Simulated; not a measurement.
# WS2: relaxation

Aim: relax the structure. Runs: cell and atoms relaxed (PAW); cell relaxed at 2 GPa (PAW); cell relaxed at 4 GPa (PAW); cell relaxed at 7 GPa (PAW); cell relaxed at 10 GPa (PAW); cell relaxed at 15 GPa (PAW).

Method: DFT LDA, frozen-core PAW, scalar-relativistic unless said.

7 further runs of the same task are left out: 1 that didn't finish, 6 set aside as unsound or not needed.

## (1) Starting point

The structure is trigonal, space group R3m (No. 160). The conventional cell has a = 3.158 Å, b = 3.158 Å, c = 18.490 Å, α = 90.00°, β = 90.00°, γ = 120.00°. W (site symmetry 3m) has 6 S at 2.39 to 2.42 Å as nearest neighbours. S (site symmetry 3m) is surrounded by 3 W at 2.39 Å. S (site symmetry 3m) has 3 W at 2.42 Å as nearest neighbours.

Structure file:

```
W S
1.0
     1.57900    0.91164    6.16333
    -1.57900    0.91164    6.16333
     0.00000   -1.82327    6.16333
W S
1 2
Direct
  0.00000 0.00000 0.00000
  0.75030 0.75030 0.75030
  0.58100 0.58100 0.58100
```

Cartesian axes are those of the input's lattice vectors. The structure goes back to a database entry.

## (2) Cell and atoms relaxed, PAW

File input.yaml:

```yaml
crystal:
  lattice:
    - [1.57900000001, 0.91163607506, 6.1633333333]
    - [-1.57900000001, 0.91163607506, 6.1633333333]
    - [0.0, -1.82327215011, 6.1633333333]
  atoms:
    - { symbol: W, position: [0.0, 0.0, 0.0] }
    - { symbol: S, position: [0.7503, 0.7503, 0.7503] }
    - { symbol: S, position: [0.581, 0.581, 0.581] }
kpoints:
  mp_grid: { grid: [12, 12, 12] }
scf:
  occupations: { method: fermi_dirac, width: 0.1 }
hamiltonian:
  xc: lda
  pseudopotentials: { kind: paw }
relax:
  f_tol: 0.002
  max_steps: 80
  cell: {}
output:
  forces: true
  stress: true
```

Run with:

```console
$ dft run input.yaml --threads 1 --pin off --max-ram 3072MiB --backend cpu --events-out ev --progress --plain --runs-dir out
```

Log (excerpt; [...] marks lines left out):

```text
[...]
Pseudopotentials: kind: paw
Pseudopotential: W, paw, valence charge 14, recommended cutoff 420 eV (normal), W.paw
Pseudopotential: S, paw, valence charge 6, recommended cutoff 420 eV (normal), S.paw
Functional definition: SPW92
[...]
Crystal: 3 atoms, lattice volume = 53.232 Å³
Basis set: ecut = 420 eV, 1011 PW (Γ), FFT grids on a1−a3, a2−a3, a3
Bands: 17, of which v1, the nominal top of the filled ones, is band 13 counted from 1 (12 counted from 0)
Symmetry: 6 space group operations
Space group: R3m (ITA 160), of the structure as read, at distance tolerance 3.8e-5 Å
k-points: 189 of 1728 (time reversal used)
[...]
relax step   2: F+E_penalty+E_count = -11871.67014889 eV  Δ(F+E_penalty+E_count) = -4.471e-3 eV  max|allowed force component| = 1.796e-1 eV/Å  Δτ_max = 0.0464 Å  P = +2.426 GPa  Ω = 50.191 Å³  energy of the carried Pulay correction = +4.871e-4 eV  (6 SCF iters, dr2 threshold 3.00e-7 eV, accepted)
[...]
relax step   3: F+E_penalty+E_count = -11871.68605873 eV  Δ(F+E_penalty+E_count) = -1.591e-2 eV  max|allowed force component| = 5.377e-2 eV/Å  Δτ_max = 0.0256 Å  P = -0.233 GPa  Ω = 51.668 Å³  energy of the carried Pulay correction = +2.469e-4 eV  (6 SCF iters, dr2 threshold 3.00e-7 eV, accepted)
[...]
SCF iter   5: F=-11871.686363 eV  HF=-11871.686363 eV  |F-HF|=5.82e-10  |Δ(HF+E_count)|=   8.01e-9  Δρ=1.52e-6  dr2=9.65e-10  ethr=2.63e-10  ⟨swp⟩=2.1  Hψ=4335  notcnv=0
```

## (3) The output, continued: cell and atoms relaxed by PAW

Output, continued:

```text
SCF iter   6: F=-11871.686363 eV  HF=-11871.686363 eV  |F-HF|=7.82e-11  |Δ(HF+E_count)|=  5.28e-11  Δρ=3.76e-7  dr2=1.02e-10  ethr=3.71e-12  ⟨swp⟩=1.1  Hψ=9120  notcnv=0
SCF 4 converged in 6 iterations: F = -11871.686363 eV  dr2 = 1.02e-10
relax step   4: F+E_penalty+E_count = -11871.68636295 eV  Δ(F+E_penalty+E_count) = -3.042e-4 eV  max|allowed force component| = 1.781e-2 eV/Å  Δτ_max = 0.0053 Å  P = -0.078 GPa  Ω = 51.478 Å³  energy of the carried Pulay correction = +2.775e-4 eV  (6 SCF iters, dr2 threshold 3.00e-7 eV, accepted)
Crystal: 3 atoms, lattice volume = 51.390 Å³
iter 1 solved again at ethr=7.10e-8 eV; its pass at ethr=3.10e-3 eV (dr2=1.85e-5 eV) is discarded
SCF iter   1: F=—  HF=-11871.686411 eV  |F-HF|=—  |Δ(HF+E_count)|=         —  Δρ=1.84e-4  dr2=1.55e-5  ethr=7.10e-8  ⟨swp⟩=3.1  Hψ=19635  notcnv=0
preconditioner: auto → none  [insulator: Δε(μ)=0.875 eV  Ē_g=8.937 eV  σ=0.100 eV  W_gap=0.97  n_scr=16 (ndim 8)  ℏωp=22.0 eV  f_vac=0.007  D(μ)=0.00/eV (n_scr^D=0)  ε∞_Penn≈7.0]
SCF iter   2: F=—  HF=-11871.686407 eV  |F-HF|=—  |Δ(HF+E_count)|=   4.06e-6  Δρ=8.12e-5  dr2=2.86e-6  ethr=5.95e-8  ⟨swp⟩=2.0  Hψ=4614  notcnv=0
SCF iter   3: F=—  HF=-11871.686406 eV  |F-HF|=—  |Δ(HF+E_count)|=   4.19e-7  Δρ=3.66e-5  dr2=3.63e-7  ethr=1.10e-8  ⟨swp⟩=2.0  Hψ=4266  notcnv=0
iter 4 did not close the SCF: its close was put off for the readings that it lacked (scf_convergence_deferred on its scf_iter line)
SCF iter   4: F=-11871.686406 eV  HF=-11871.686406 eV  |F-HF|=1.01e-8  |Δ(HF+E_count)|=   5.58e-8  Δρ=5.20e-6  dr2=1.54e-8  ethr=1.40e-9  ⟨swp⟩=2.3  Hψ=4601  notcnv=0
iter 5 did not close the SCF: its close was put off for the readings that it lacked (scf_convergence_deferred on its scf_iter line)
SCF iter   5: F=-11871.686406 eV  HF=-11871.686406 eV  |F-HF|=1.15e-10  |Δ(HF+E_count)|=   1.63e-9  Δρ=7.09e-7  dr2=1.99e-10  ethr=5.92e-11  ⟨swp⟩=2.1  Hψ=4437  notcnv=0
SCF iter   6: F=-11871.686406 eV  HF=-11871.686406 eV  |F-HF|=1.46e-11  |Δ(HF+E_count)|=  1.82e-11  Δρ=1.62e-7  dr2=2.04e-11  ethr=1.00e-12  ⟨swp⟩=1.4  Hψ=8776  notcnv=0
SCF 5 converged in 6 iterations: F = -11871.686406 eV  dr2 = 2.04e-11
relax step   5: F+E_penalty+E_count = -11871.68640638 eV  Δ(F+E_penalty+E_count) = -4.342e-5 eV  max|allowed force component| = 4.630e-3 eV/Å  Δτ_max = 0.0021 Å  P = +0.033 GPa  Ω = 51.390 Å³  energy of the carried Pulay correction = +2.916e-4 eV  (6 SCF iters, dr2 threshold 8.24e-8 eV, accepted)
Crystal: 3 atoms, lattice volume = 51.398 Å³
iter 1 solved again at ethr=1.60e-9 eV; its pass at ethr=3.10e-3 eV (dr2=4.15e-7 eV) is discarded
SCF iter   1: F=—  HF=-11871.686406 eV  |F-HF|=—  |Δ(HF+E_count)|=         —  Δρ=1.74e-5  dr2=4.39e-7  ethr=1.60e-9  ⟨swp⟩=2.0  Hψ=18402  notcnv=0
preconditioner: auto → none  [insulator: Δε(μ)=0.875 eV  Ē_g=8.936 eV  σ=0.100 eV  W_gap=0.97  n_scr=16 (ndim 8)  ℏωp=22.0 eV  f_vac=0.007  D(μ)=0.00/eV (n_scr^D=0)  ε∞_Penn≈7.0]
SCF iter   2: F=—  HF=-11871.686406 eV  |F-HF|=—  |Δ(HF+E_count)|=   8.82e-8  Δρ=5.57e-6  dr2=2.05e-8  ethr=1.60e-9  ⟨swp⟩=2.0  Hψ=4530  notcnv=0
SCF iter   3: F=—  HF=-11871.686406 eV  |F-HF|=—  |Δ(HF+E_count)|=   6.28e-9  Δρ=2.13e-6  dr2=3.76e-9  ethr=7.87e-11  ⟨swp⟩=2.0  Hψ=4702  notcnv=0
iter 4 did not close the SCF: its close was put off for the readings that it lacked (scf_convergence_deferred on its scf_iter line)
SCF iter   4: F=-11871.686406 eV  HF=-11871.686406 eV  |F-HF|=3.46e-11  |Δ(HF+E_count)|=  6.08e-10  Δρ=5.48e-7  dr2=1.01e-10  ethr=1.45e-11  ⟨swp⟩=2.6  Hψ=4669  notcnv=0
iter 5 did not close the SCF: its close was put off for the readings that it lacked (scf_convergence_deferred on its scf_iter line)
SCF iter   5: F=-11871.686406 eV  HF=-11871.686406 eV  |F-HF|=3.64e-12  |Δ(HF+E_count)|=  7.28e-12  Δρ=5.08e-8  dr2=5.85e-13  ethr=1.00e-12  ⟨swp⟩=1.0  Hψ=3222  notcnv=0
SCF iter   6: F=-11871.686406 eV  HF=-11871.686406 eV  |F-HF|=5.46e-12  |Δ(HF+E_count)|=  1.09e-11  Δρ=1.15e-8  dr2=2.87e-14  ethr=1.00e-12  ⟨swp⟩=2.1  Hψ=8541  notcnv=0
SCF 6 converged in 6 iterations: F = -11871.686406 eV  dr2 = 2.87e-14
relax step   6: F+E_penalty+E_count = -11871.68640627 eV  Δ(F+E_penalty+E_count) = +1.047e-7 eV  max|allowed force component| = 1.785e-4 eV/Å  Δτ_max = 0.0001 Å  P = -0.000 GPa  Ω = 51.398 Å³  energy of the carried Pulay correction = +2.903e-4 eV  (6 SCF iters, dr2 threshold 1.34e-9 eV, accepted)
Initial wavefunctions: pseudopotential atomic-orbital guess (no wavefunctions were taken with the density)
iter 1 solved again at ethr=3.04e-7 eV; its pass at ethr=3.10e-3 eV (dr2=7.91e-5 eV) is discarded
SCF iter   1: F=—  HF=-11871.686132 eV  |F-HF|=—  |Δ(HF+E_count)|=         —  Δρ=4.23e-5  dr2=1.17e-7  ethr=3.04e-7  ⟨swp⟩=3.0  Hψ=26788  notcnv=0
SCF iter   2: F=—  HF=-11871.686132 eV  |F-HF|=—  |Δ(HF+E_count)|=   2.64e-7  Δρ=2.08e-5  dr2=2.69e-8  ethr=4.52e-10  ⟨swp⟩=2.8  Hψ=6020  notcnv=0
SCF iter   3: F=—  HF=-11871.686132 eV  |F-HF|=—  |Δ(HF+E_count)|=   7.83e-9  Δρ=1.58e-6  dr2=2.26e-9  ethr=1.03e-10  ⟨swp⟩=2.3  Hψ=5605  notcnv=0
SCF iter   4: F=—  HF=-11871.686132 eV  |F-HF|=—  |Δ(HF+E_count)|=  6.15e-10  Δρ=5.25e-7  dr2=9.39e-11  ethr=8.68e-12  ⟨swp⟩=2.0  Hψ=4602  notcnv=0
iter 5 did not close the SCF: its close was put off for the readings that it lacked (scf_convergence_deferred on its scf_iter line)
SCF iter   5: F=-11871.686132 eV  HF=-11871.686132 eV  |F-HF|=1.82e-12  |Δ(HF+E_count)|=  1.64e-11  Δρ=1.99e-7  dr2=6.82e-12  ethr=1.00e-12  ⟨swp⟩=2.0  Hψ=4784  notcnv=0
SCF iter   6: F=-11871.686132 eV  HF=-11871.686132 eV  |F-HF|=5.46e-12  |Δ(HF+E_count)|=  9.09e-12  Δρ=3.25e-8  dr2=4.36e-13  ethr=1.00e-12  ⟨swp⟩=4.9  Hψ=14254  notcnv=0
SCF 7 converged in 6 iterations: F = -11871.686132 eV  dr2 = 4.36e-13
relax step   7: F+E_penalty+E_count = -11871.68613187 eV  Δ(F+E_penalty+E_count) = +2.744e-4 eV  max|allowed force component| = 8.332e-5 eV/Å  Δτ_max = 0.0000 Å  P = -0.002 GPa  Ω = 51.398 Å³  stress off target by 3.83e-3 GPa  SCF on the basis re-selected at this cell (its energy is not comparable with the rows above)  (6 SCF iters)
basis re-selected at this cell: Δ(F+E_penalty+E_count) = +2.744e-4 eV, ΔP = -0.002 GPa vs the last step (what re-selecting the basis moved, of the pressure what is left beyond the Pulay correction that the steps carried, after the strain that the cell walked since its last selection, with what the two solves' SCF thresholds leave and, on support functions, any second-order correction that the steps lacked; it is no measure of the basis error at this ecutwfc). This SCF's stress stands 3.83e-3 GPa from its target on what of the cell is left free (relax.cell.stress_tol is 5.00e-2 GPa) and its largest allowed force component is 8.33e-5 eV/Å (relax.f_tol is 2.00e-3 eV/Å): within both
SCF converged after 6 iterations
Free energy (F): -11871.686132 eV
Harris-Foulkes:  -11871.686132 eV  (|F-HF|=5.46e-12)
Internal energy: -11871.685897 eV  (E = F + TS)
E sigma→0 (E₀):  -11871.686015 eV
Entropy (-TS):   -0.000235 eV (-0.078 meV/atom)
Fermi energy:    12.482675 eV
--- Per-component energies (eV) ---
  E_band       = -178.564641
  E_kinetic    = 670.178030
  E_local      = -1701.181669  (includes V_loc(G=0)·N_el)
  E_nonlocal   = 65.325849
  E_hartree    = 673.024823
  E_xc         = -459.833865
  E_vxc        = -417.334929  (∫ρ·V_xc dr)
  E_paw        = -9447.474048  (= ΣΔE_a)
  E_vpaw       = -141.601479  (= ΣTr[D̂ρ^β])
  E_aug_tail   = -0.000065  (compensation charges beyond the density's cutoff)
  E_ewald      = -1672.314500
  E_core_change = 0.589548  (= ΣΔE_core)
  E_smearing   = -0.000235  (= −TS)
  E_closure    = 0.000000  (closes the sum)
  Σ components = -11871.686132   (vs F -11871.686132, Δ=0.00e0)
--- Forces (eV/Å), atoms counted from 1 ---
  atom   1  W     -0.00000000     0.00000000    -0.00002137
  atom   2  S     -0.00000000    -0.00000000    -0.00005868
  atom   3  S      0.00000000     0.00000000     0.00008495
  max |Σ_I F_I| component: 4.90e-6 eV/Å
--- Stress (GPa, compression-positive) ---
       -0.001388       0.000000       0.000000
        0.000000      -0.001388      -0.000000
        0.000000      -0.000000      -0.003826
  P = ⅓ Tr σ = -0.0022 GPa (-0.022 kbar)
--- Relaxed structure (6 steps of the walk, 6 accepted, 1 SCFs on fresh bases) ---
  F+E_penalty+E_count = -11871.68613187 eV   max|allowed force component| = 8.332e-5 eV/Å   (the final SCF, on the basis selected at the relaxed cell)
  cell:  # Å, volume = 51.3980 Å³
    - [1.5650046840191545, 0.9035558756031221, 6.057925898253651]
    - [-1.5650046840191545, 0.9035558756031221, 6.057925898253651]
    - [1.1961097971242875e-18, -1.80711175120133, 6.057925898254384]
  atoms:
    - { symbol: W, position: [-0.0006584823969806022, -0.0006584823969806022, -0.0006584823969806012] }
    - { symbol: S, position: [0.7518251178022677, 0.7518251178022677, 0.7518251178022676] }
    - { symbol: S, position: [0.5801333645947131, 0.5801333645947131, 0.580133364594713] }
```

Wall time 1.9 min (1 thread of Arm Neoverse V1, shared host); peak memory 0.46 GiB.

The steps of the relaxation:

```tsv
step	energy from step 1 (eV/cell)	largest force component (eV/Å)	pressure (GPa)	volume (Å³)
1	0.0000	0.5847	-3.65	53.23
2	-0.0045	0.1796	2.43	50.19
3	-0.0204	0.0538	-0.23	51.67
4	-0.0207	0.0178	-0.08	51.48
5	-0.0207	0.0046	0.03	51.39
6	-0.0207	0.0002	0.00	51.40
7	-0.0205	0.0001	0.00	51.40
```

Step 1 is the start. Step 7 repeats the geometry before on a plane-wave basis chosen anew for that cell, so the energy can jump there without any move; the table keeps such jumps.

| input's cell | before | after | change |
| --- | --- | --- | --- |
| a (Å) | 6.427 | 6.322 | -1.6 % |
| b (Å) | 6.427 | 6.322 | -1.6 % |
| c (Å) | 6.427 | 6.322 | -1.6 % |
| α (°) | 28.44 | 28.67 | +0.22° |
| β (°) | 28.44 | 28.67 | +0.22° |
| γ (°) | 28.44 | 28.67 | +0.22° |
| volume (Å³/atom) | 17.74 | 17.13 | -3.4 % |

Largest move: S2, 0.03 Å, apart from the change of the cell.

## (4) Cell relaxed at 2 GPa, PAW

File input.yaml:

```yaml
crystal:
  lattice:
    - [1.56500468402, 0.9035558756, 6.05792589825]
    - [-1.56500468402, 0.9035558756, 6.05792589825]
    - [0.0, -1.8071117512, 6.05792589825]
  atoms:
    - { symbol: W, position: [-0.000658482397, -0.000658482397, -0.000658482397] }
    - { symbol: S, position: [0.751825117802, 0.751825117802, 0.751825117802] }
    - { symbol: S, position: [0.580133364595, 0.580133364595, 0.580133364595] }
kpoints:
  mp_grid: { grid: [8, 8, 8] }
scf:
  occupations: { method: fixed }
hamiltonian:
  xc: lda
  pseudopotentials: { kind: paw }
relax:
  f_tol: 0.002
  max_steps: 80
  cell: { p_target: 2 }
output:
  forces: true
  stress: true
```

Run with:

```console
$ dft run input.yaml --threads 1 --pin off --max-ram 3072MiB --backend cpu --events-out ev --progress --plain --runs-dir out
```

Log (excerpt; [...] marks lines left out):

```text
[...]
[... 4 set-up lines as earlier in the session ...]
[...]
Crystal: 3 atoms, lattice volume = 51.398 Å³
Basis set: ecut = 420 eV, 999 PW (Γ), FFT grids on a1−a3, a2−a3, a3
[...]
relax step   4: F+E_penalty+E_count = -11871.67441822 eV  Δ(F+E_penalty+E_count) = +4.558e-3 eV  max|allowed force component| = 1.944e-1 eV/Å  Δτ_max = 0.0017 Å  P = +2.994 GPa  Ω = 49.522 Å³  energy of the carried Pulay correction = +3.172e-4 eV  (6 SCF iters, dr2 threshold 3.00e-7 eV, [...]
SCF iter   1: F=—  HF=-11871.677793 eV  |F-HF|=—  |Δ(HF+E_count)|=         —  Δρ=6.26e-4  dr2=2.95e-4  ethr=1.08e-6  ⟨swp⟩=2.6  Hψ=5688  notcnv=0  defer=64
```

(Continued in part 2 of 4.)
